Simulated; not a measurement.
Mg3Zn, space group Pm-3m, a conversion between chain and input file

Run with an electronic-structure code through its Python package.

Script `mg3zn.py`:
```python
"""Chain to YAML and back, for Mg3Zn."""

from pathlib import Path

import dft as az
from pymatgen.core import Lattice, Structure
from pymatgen.io.ase import AseAtomsAdaptor

pmg_structure = Structure(
    Lattice([(4.2755, 0.0, 0.0), (0.0, 4.2755, 0.0), (0.0, 0.0, 4.2755)]),
    ["Mg", "Mg", "Mg", "Zn"],
    [
        (0.5, 0.5, 0.0),
        (0.5, 0.0, 0.5),
        (0.0, 0.5, 0.5),
        (0.0, 0.0, 0.0),
    ],
)
structure = az.Crystal.from_ase(AseAtomsAdaptor.get_atoms(pmg_structure))

calc = (
    structure.calculation()
    .functional("PBE")  # level of theory
    .basis(420)  # plane waves up to this kinetic energy
    .kpoints(mesh=(6, 6, 6))
    .occupations(az.OccupationsMethod.FERMI_DIRAC)
    .relax(force_tolerance=0.01)
)
Path("written.yaml").write_text(calc.to_yaml())
back = az.Calculation.from_yaml("written.yaml")
print(back.to_python())
print("same input:", back.to_yaml() == calc.to_yaml())
```

```console
$ python mg3zn.py
(
    az.Lattice.of(((4.2755, 0.0, 0.0), (0.0, 4.2755, 0.0), (0.0, 0.0, 4.2755)))
    .atom("Mg", (0.5, 0.5, 0.0))
    .atom("Mg", (0.5, 0.0, 0.5))
    .atom("Mg", (0.0, 0.5, 0.5))
    .atom("Zn", (0.0, 0.0, 0.0))
    .calculation()
    .basis(cutoff=420.0)
    .kpoints(6, 6, 6)
    .functional("pbe")
    .occupations(method="fermi_dirac")
    .relax(force_tolerance=0.01)
)

same input: True
```

It writes `written.yaml`:
```yaml
crystal:
  lattice:
    - [4.2755, 0.0, 0.0]
    - [0.0, 4.2755, 0.0]
    - [0.0, 0.0, 4.2755]
  atoms:
    - { symbol: Mg, position: [0.5, 0.5, 0.0] }
    - { symbol: Mg, position: [0.5, 0.0, 0.5] }
    - { symbol: Mg, position: [0.0, 0.5, 0.5] }
    - { symbol: Zn, position: [0.0, 0.0, 0.0] }
basis:
  ecutwfc: 420.0
kpoints:
  mp_grid:
    grid: [6, 6, 6]
hamiltonian:
  xc: pbe
scf:
  occupations:
    method: fermi_dirac
relax:
  f_tol: 0.01
```

The input is only written out: it wasn't run, and its settings aren't tested. The structure comes from a database and needn't be a stable phase.

Timing: the run behind this (4 atoms in its input) needed 0.7 s on one thread of Arm Neoverse V2. The host was shared with other jobs. The program was a development build.
